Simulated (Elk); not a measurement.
# Ag2Pt3 in Elk: notebook

One slab, Ag2Pt3, is run at these levels: PBE, LDA; tasks: single point, electrostatic potential.

All numbers are computed with Elk 11.2.3 (patched build); they aren't measurements. Logs are shortened: lines on timing, memory, paths and dates and some standing lists are left out, and cuts for length are marked.

## 1. The cell of the first run

The cell holds a slab with vacuum, 5 atoms: a = 2.783 Å, b = 2.783 Å, c = 24.590 Å, α = 90.00°, β = 90.00°, γ = 120.00°.

## 2. Single point, PBE (the (0 0 1) slab of AgPt, cut from the database cell, not relaxed)

File elk.in:

```
tasks
  0
  33
  43
  53

xctype
  20

rgkmax
  8.0

gmaxvr
  14.0

lmaxapw
  9

lmaxo
  8

nrmtscf
  1.5

nempty
  8

epspot
  1e-06

epsengy
  1e-05

maxscl
  120

stype
  3

swidth
  0.001837466

tforce
  .true.

plot3d
  0 0 0
  1 0 0
  0 1 0
  0 0 1
  10 10 88

tshift
  .false.

sppath
  './'

avec
  5.25919625354 0.00000000000 0.00000000000
  -2.62959812669 4.55459755901 0.00000000000
  0.00000000000 0.00000000000 46.46876859651

atoms
  2
  'Pt.in'
  3
  0.6666666700 0.3333333400 0.3049993870   0.000 0.000 0.000
  0.6666666700 0.3333333400 0.5000000000   0.000 0.000 0.000
  0.6666666700 0.3333333400 0.6950006130   0.000 0.000 0.000
  'Ag.in'
  2
  0.0000000000 0.0000000000 0.4024996935   0.000 0.000 0.000
  0.0000000000 0.0000000000 0.5975003065   0.000 0.000 0.000

ngridk
  8 8 1
```

File Pt.in:

```
 'Pt'                                       : spsymb
 'platinum'                                 : spname
  -78.0000                                  : spzn
   355605.4401                              : spmass
  0.226455E-06    2.4600    42.0382    700    : rminsp, rmt, rmaxsp, nrmt
  22                                        : nstsp
   1   0   1   2.00000  T                   : nsp, lsp, ksp, occsp, spcore
   2   0   1   2.00000  T
   2   1   1   2.00000  T
   2   1   2   4.00000  T
   3   0   1   2.00000  T
   3   1   1   2.00000  T
   3   1   2   4.00000  T
   3   2   2   4.00000  T
   3   2   3   6.00000  T
   4   0   1   2.00000  T
   4   1   1   2.00000  T
   4   1   2   4.00000  T
   4   2   2   4.00000  T
   4   2   3   6.00000  T
   4   3   3   6.00000  F
   4   3   4   8.00000  F
   5   0   1   2.00000  T
   5   1   1   2.00000  F
   5   1   2   4.00000  F
   5   2   2   4.00000  F
   5   2   3   5.00000  F
   6   0   1   1.00000  F
   1                                        : apword
    0.1500   0  F                           : apwe0, apwdm, apwve
   0                                        : nlx
   7                                        : nlorb
   0   2                                    : lorbl, lorbord
    0.1500   0  F                           : lorbe0, lorbdm, lorbve
    0.1500   1  F
   1   2                                    : lorbl, lorbord
    0.1500   0  F                           : lorbe0, lorbdm, lorbve
    0.1500   1  F
   2   2                                    : lorbl, lorbord
    0.1500   0  F                           : lorbe0, lorbdm, lorbve
    0.1500   1  F
   3   2                                    : lorbl, lorbord
    0.1500   0  F                           : lorbe0, lorbdm, lorbve
    0.1500   1  F
   3   2                                    : lorbl, lorbord
    0.1500   0  F                           : lorbe0, lorbdm, lorbve
   -2.5235   0  T
   1   2                                    : lorbl, lorbord
    0.1500   0  F                           : lorbe0, lorbdm, lorbve
   -1.9151   0  T
   2   2                                    : lorbl, lorbord
    0.1500   0  F                           : lorbe0, lorbdm, lorbve
   -0.2143   0  T
```

File Ag.in:

```
 'Ag'                                       : spsymb
 'silver'                                   : spname
  -47.0000                                  : spzn
   196631.6998                              : spmass
  0.291730E-06    2.2900    45.2731    600    : rminsp, rmt, rmaxsp, nrmt
  15                                        : nstsp
   1   0   1   2.00000  T                   : nsp, lsp, ksp, occsp, spcore
   2   0   1   2.00000  T
   2   1   1   2.00000  T
   2   1   2   4.00000  T
   3   0   1   2.00000  T
   3   1   1   2.00000  T
   3   1   2   4.00000  T
   3   2   2   4.00000  T
   3   2   3   6.00000  T
   4   0   1   2.00000  F
   4   1   1   2.00000  F
   4   1   2   4.00000  F
   4   2   2   4.00000  F
   4   2   3   6.00000  F
   5   0   1   1.00000  F
   1                                        : apword
    0.1500   0  F                           : apwe0, apwdm, apwve
   0                                        : nlx
   6                                        : nlorb
   0   2                                    : lorbl, lorbord
    0.1500   0  F                           : lorbe0, lorbdm, lorbve
    0.1500   1  F
   1   2                                    : lorbl, lorbord
    0.1500   0  F                           : lorbe0, lorbdm, lorbve
    0.1500   1  F
   2   2                                    : lorbl, lorbord
    0.1500   0  F                           : lorbe0, lorbdm, lorbve
    0.1500   1  F
   0   2                                    : lorbl, lorbord
    0.1500   0  F                           : lorbe0, lorbdm, lorbve
   -3.4920   0  T
   1   2                                    : lorbl, lorbord
    0.1500   0  F                           : lorbe0, lorbdm, lorbve
   -2.0961   0  T
   2   2                                    : lorbl, lorbord
    0.1500   0  F                           : lorbe0, lorbdm, lorbve
   -0.2735   0  T
```

Potentials or basis: APW+lo.

On the command line:

```
$ OMP_NUM_THREADS=8 elk
```

INFO.OUT:

```text
┌─────────────────────────┐
│ Elk code version 11.2.3 │
└─────────────────────────┘

All units are atomic (Hartree, Bohr, etc.)

┌─────────────────────────────────────────────────┐
│ Ground-state run starting from atomic densities │
└─────────────────────────────────────────────────┘

Lattice vectors :
   5.259196254       0.000000000       0.000000000
  -2.629598127       4.554597559       0.000000000
   0.000000000       0.000000000       46.46876860

Reciprocal lattice vectors :
   1.194704477      0.6897629511      -0.000000000
   0.000000000       1.379525902       0.000000000
   0.000000000      -0.000000000      0.1352130796

Unit cell volume      :    1113.090690
Brillouin zone volume :   0.2228481611

Muffin-tin inner radius fraction :   0.1000000000E-01

Nuclei treated as point charges

Species : 1 (Pt)
 parameters loaded from : Pt.in
 name : platinum
 nuclear charge    :   -78.00000000
 electronic charge :    78.00000000
 atomic mass :    355605.4401
 muffin-tin radius :    2.460000000
 number of radial points in muffin-tin :   1049
 inner part over the whole radius :   0.9940745486E-02
 number on inner part of muffin-tin    :    758
 approximate nuclear radius :   0.1029052813E-03
 number of mesh points to nuclear radius :    413
 atomic positions (lattice), magnetic fields (Cartesian) :
  1 :   0.66666667  0.33333334  0.30499939    0.00000000  0.00000000  0.00000000
  2 :   0.66666667  0.33333334  0.50000000    0.00000000  0.00000000  0.00000000
  3 :   0.66666667  0.33333334  0.69500061    0.00000000  0.00000000  0.00000000

Species : 2 (Ag)
 parameters loaded from : Ag.in
 name : silver
 nuclear charge    :   -47.00000000
 electronic charge :    47.00000000
 atomic mass :    196631.6998
 muffin-tin radius :    2.290000000
 number of radial points in muffin-tin :    897
 inner part over the whole radius :   0.9897218888E-02
 number on inner part of muffin-tin    :    643
 approximate nuclear radius :   0.8648227117E-04
 number of mesh points to nuclear radius :    337
 atomic positions (lattice), magnetic fields (Cartesian) :
  1 :   0.00000000  0.00000000  0.40249969    0.00000000  0.00000000  0.00000000
  2 :   0.00000000  0.00000000  0.59750031    0.00000000  0.00000000  0.00000000

Total number of atoms per unit cell :    5
Total muffin-tin volume :    287.6810261
 ratio of muffin-tin to unit cell volume :   0.2584524591

Spin treatment :
 spin-unpolarised

Number of Bravais lattice symmetries :   24
Number of crystal symmetries         :   12
Crystal has no inversion symmetry
Complex Hermitian eigensolver will be used

k-point grid :      8     8     1
k-point offset :    0.000000000       0.000000000       0.000000000
k-point set is reduced with full crystal symmetry group
Total number of k-points :       15

Muffin-tin radius times maximum |G+k| :    8.000000000
 using average radius
Maximum |G+k| for APW functions       :    3.344481605
Maximum (1/2)|G+k|²                   :    5.592778604
Maximum |G| for potential and density :    14.00000000
Constant for pseudocharge density :    9
 order of it for each species :   16  16
 order of it for pair densities of each species (exact exchange by exxq0 0: 18) :   13  12
[... 57 lines left out ...]
 Madelung                    :     -82462.517039386
 xc potential                :     -1739.1431540811
 exchange                    :     -1349.6852030682
 correlation                 :     -19.420670558652
 electron entropic           :    -0.79681934312850E-03
 total energy                :     -65975.351488787
[... 11 lines left out ...]
 valence                     :    128.0000000
 interstitial                :    9.899374477
 muffin-tins (core leakage)
  species : 1 (Pt)
   atom 1                    :    75.94541629     (  0.9869130870E-03)
   atom 2                    :    76.06287201     (  0.9981127214E-03)
   atom 3                    :    75.94541629     (  0.9869130870E-03)
  species : 2 (Ag)
   atom 1                    :    45.07346046     ( -0.1087739772E-05)
   atom 2                    :    45.07346046     ( -0.1087739772E-05)
 total in muffin-tins        :    318.1006255
 total calculated charge     :    327.9960236
 total charge                :    328.0000000
 error                       :   0.3976402106E-02

┌─────────────────┐
│ Loop number : 2 │
└─────────────────┘

Energies :
 Fermi                       :    -0.49731559683029E-02
 sum of occupied eigenvalues :     -40455.788425018
 electron kinetic            :      74429.820629391
 core electron kinetic       :      71592.760486653
 Coulomb                     :     -139035.82620121
 Coulomb potential           :     -113144.83379631
 nuclear-nuclear             :      20808.426497409
 electron-nuclear            :     -206624.36773595
 Madelung                    :     -82463.409303056
 xc potential                :     -1740.7752580993
 exchange                    :     -1349.7334911671
 correlation                 :     -19.420786701541
 electron entropic           :    -0.80300554247152E-03
 total energy                :     -65975.160652694
[... 11 lines left out ...]
 valence                     :    128.0000000
 interstitial                :    9.872378734
 muffin-tins (core leakage)
  species : 1 (Pt)
   atom 1                    :    75.95502914     (  0.9847875575E-03)
   atom 2                    :    76.06534615     (  0.9960319946E-03)
   atom 3                    :    75.95502914     (  0.9847875575E-03)
  species : 2 (Ag)
   atom 1                    :    45.07610842     ( -0.1087777605E-05)
   atom 2                    :    45.07610842     ( -0.1087777605E-05)
 total in muffin-tins        :    318.1276213
 total calculated charge     :    327.9960295
 total charge                :    328.0000000
 error                       :   0.3970525832E-02

RMS change in Kohn-Sham potential (target) :   0.2120335170     (  0.1000000000E-05)
Absolute change in total energy (target)   :   0.1908360927     (  0.1000000000E-04)

[... 21 loops left out; their totals and residuals stand in TOTENERGY.OUT and RMSDVS.OUT ...]

┌──────────────────┐
│ Loop number : 24 │
└──────────────────┘

Energies :
 Fermi                       :     0.63087095530312E-01
 sum of occupied eigenvalues :     -40443.103118260
 electron kinetic            :      74455.775673832
 core electron kinetic       :      71592.464638819
 Coulomb                     :     -139059.65007496
 Coulomb potential           :     -113106.08907419
 nuclear-nuclear             :      20808.426497409
 electron-nuclear            :     -206711.38567535
 Madelung                    :     -82506.605537863
 xc potential                :     -1792.7897179020
 exchange                    :     -1351.4217084393
 correlation                 :     -19.423666429641
 electron entropic           :    -0.12375809449255E-02
 total energy                :     -65974.721013576
[... 11 lines left out ...]
 valence                     :    128.0000000
 interstitial                :    8.765117119
 muffin-tins (core leakage)
  species : 1 (Pt)
   atom 1                    :    76.22388985     (  0.9074453259E-03)
   atom 2                    :    76.29689808     (  0.9140640094E-03)
   atom 3                    :    76.22388985     (  0.9074453259E-03)
  species : 2 (Ag)
   atom 1                    :    45.24510255     ( -0.1088605664E-05)
   atom 2                    :    45.24510255     ( -0.1088605664E-05)
 total in muffin-tins        :    319.2348829
 total calculated charge     :    327.9962403
 total charge                :    328.0000000
 error                       :   0.3759729203E-02

RMS change in Kohn-Sham potential (target) :   0.9566789984E-07 (  0.1000000000E-05)
Absolute change in total energy (target)   :   0.5354770110E-05 (  0.1000000000E-04)

Convergence targets achieved

┌──────────────────┐
│ Loop number : 25 │
└──────────────────┘

Energies :
 Fermi                       :     0.63087080710504E-01
 sum of occupied eigenvalues :     -40443.103127097
 electron kinetic            :      74455.775667852
 core electron kinetic       :      71592.464635025
 Coulomb                     :     -139059.65007513
 Coulomb potential           :     -113106.08907194
 nuclear-nuclear             :      20808.426497409
 electron-nuclear            :     -206711.38567779
 Madelung                    :     -82506.605539165
 xc potential                :     -1792.7897230131
 exchange                    :     -1351.4217084239
 correlation                 :     -19.423666428911
 electron entropic           :    -0.12375811242849E-02
 total energy                :     -65974.721019715
[... 11 lines left out ...]
 valence                     :    128.0000000
 interstitial                :    8.765117066
 muffin-tins (core leakage)
  species : 1 (Pt)
   atom 1                    :    76.22388989     (  0.9074453074E-03)
   atom 2                    :    76.29689784     (  0.9140640023E-03)
   atom 3                    :    76.22388989     (  0.9074453074E-03)
  species : 2 (Ag)
   atom 1                    :    45.24510266     ( -0.1088605742E-05)
   atom 2                    :    45.24510266     ( -0.1088605742E-05)
 total in muffin-tins        :    319.2348829
 total calculated charge     :    327.9962403
 total charge                :    328.0000000
 error                       :   0.3759729162E-02

┌──────────────────────────────┐
│ Self-consistent loop stopped │
└──────────────────────────────┘

Warning : core states of species 1 leak from the muffin-tin :   0.9140640023E-03

Wrote STATE.OUT

Warning : forces can be off the total's slope at a low rgkmax or by a GGA

Forces :
 species :    1 (Pt)
  atom :    1
   Hellmann-Feynman          :    -0.00000000   -0.00000000   -0.07891165
   IBS                       :     0.00000000    0.00000000    0.07864130
   total force               :    -0.00000000    0.00000000   -0.00027035
   total magnitude           :     0.00027035
  atom :    2
   Hellmann-Feynman          :    -0.00000000   -0.00000000    0.00000000
   IBS                       :     0.00000000    0.00000000   -0.00000000
   total force               :    -0.00000000    0.00000000    0.00000000
   total magnitude           :     0.00000000
  atom :    3
   Hellmann-Feynman          :    -0.00000000   -0.00000000    0.07891165
   IBS                       :     0.00000000    0.00000000   -0.07864130
   total force               :    -0.00000000    0.00000000    0.00027035
   total magnitude           :     0.00027035
 species :    2 (Ag)
  atom :    1
   Hellmann-Feynman          :     0.00000000    0.00000000   -0.14555228
   IBS                       :    -0.00000000   -0.00000000    0.14354811
   total force               :     0.00000000    0.00000000   -0.00200417
   total magnitude           :     0.00200417
  atom :    2
   Hellmann-Feynman          :     0.00000000    0.00000000    0.14555228
   IBS                       :    -0.00000000   -0.00000000   -0.14354811
   total force               :     0.00000000    0.00000000    0.00200417
   total magnitude           :     0.00200417
```

It took 90 s on 8 threads of Arm Neoverse V1, shared host; peak memory 0.7 GiB.

What came out:

```yaml
Free_energy: -1795263.6161 eV
Largest_force: 0.103 eV/Å
Band_gap_on_the_k_mesh: none (metal or under the smearing width)
Work_function: 5.94 eV
Density_of_states_at_the_Fermi_level: 4.20 states/eV per cell
```

Forces on the atoms (eV/Å):
```
Pt   0.000  0.000 -0.014
Ag   0.000  0.000 -0.103
Pt   0.000  0.000  0.000
Ag   0.000  0.000  0.103
Pt   0.000  0.000  0.014
```

Levels at points of the mesh, in eV from the Fermi level:
```tsv
k point	band 60	band 61	band 62	band 63	band 64	band 65	band 66	band 67	band 68	band 69
(0.00, 0.00, 0.00)	-2.38	-2.01	-0.51	-0.51	-0.19	-0.19	-0.19	-0.19	0.04	0.68
(0.50, 0.00, 0.00)	-0.59	0.61	0.74	0.74	1.30	1.48	1.97	2.63	3.34	6.03
```

Caveat: levels beside a vacuum are less certain in this program; with lmaxo under 10 this program's forces and energies of distorted or low-symmetry cells aren't converged; forces at this basis size can be off by some per cent; some core charge leaks from the spheres. The run has no spin-orbit coupling, so splittings on Pt are missing.

## 3. Electrostatic potential, LDA (the (0 0 1) slab of AgPt, cut from the database cell, not relaxed)

elk.in: that of step 2 with these lines changed.

```diff
@@ -2,4 +2,4 @@
   0
+  43
   33
-  43
   53
@@ -7,3 +7,3 @@
 xctype
-  20
+  3
 
@@ -42,5 +42,2 @@
 
-tforce
-  .true.
-
 plot3d
@@ -76,2 +73,2 @@
 ngridk
-  8 8 1
+  9 9 1
```

Pt.in: that of step 2 with these lines changed.

```diff
@@ -4,3 +4,3 @@
    355605.4401                              : spmass
-  0.226455E-06    2.4600    42.0382    700    : rminsp, rmt, rmaxsp, nrmt
+  0.226455E-06    2.5200    42.0382    700    : rminsp, rmt, rmaxsp, nrmt
   22                                        : nstsp
```

Ag.in: that of step 2 with these lines changed.

```diff
@@ -4,3 +4,3 @@
    196631.6998                              : spmass
-  0.291730E-06    2.2900    45.2731    600    : rminsp, rmt, rmaxsp, nrmt
+  0.291730E-06    2.3400    45.2731    600    : rminsp, rmt, rmaxsp, nrmt
   15                                        : nstsp
```

Potentials or basis: APW+lo.

On the command line:

```
$ OMP_NUM_THREADS=8 elk
```

Run time: 80 s. Hardware: 8 threads of Arm Neoverse V2, shared host; peak memory 0.65 GiB.

Results (log left out):

```
Free energy                          : -1794159.4002 eV
Band gap on the k mesh               : none (metal or under the smearing width)
Work function                        : 6.38 eV
Density of states at the Fermi level : 6.61 states/eV per cell
```

Levels at points of the mesh, in eV from the Fermi level:
```tsv
k point	band 60	band 61	band 62	band 63	band 64	band 65	band 66	band 67
(0.00, 0.00, 0.00)	-2.20	-1.93	-0.38	-0.38	0.01	0.01	0.01	0.01
```

Caveat: levels beside a vacuum are less certain in this program; some core charge leaks from the spheres. Spin-orbit coupling is left out, which matters for the levels of Pt.
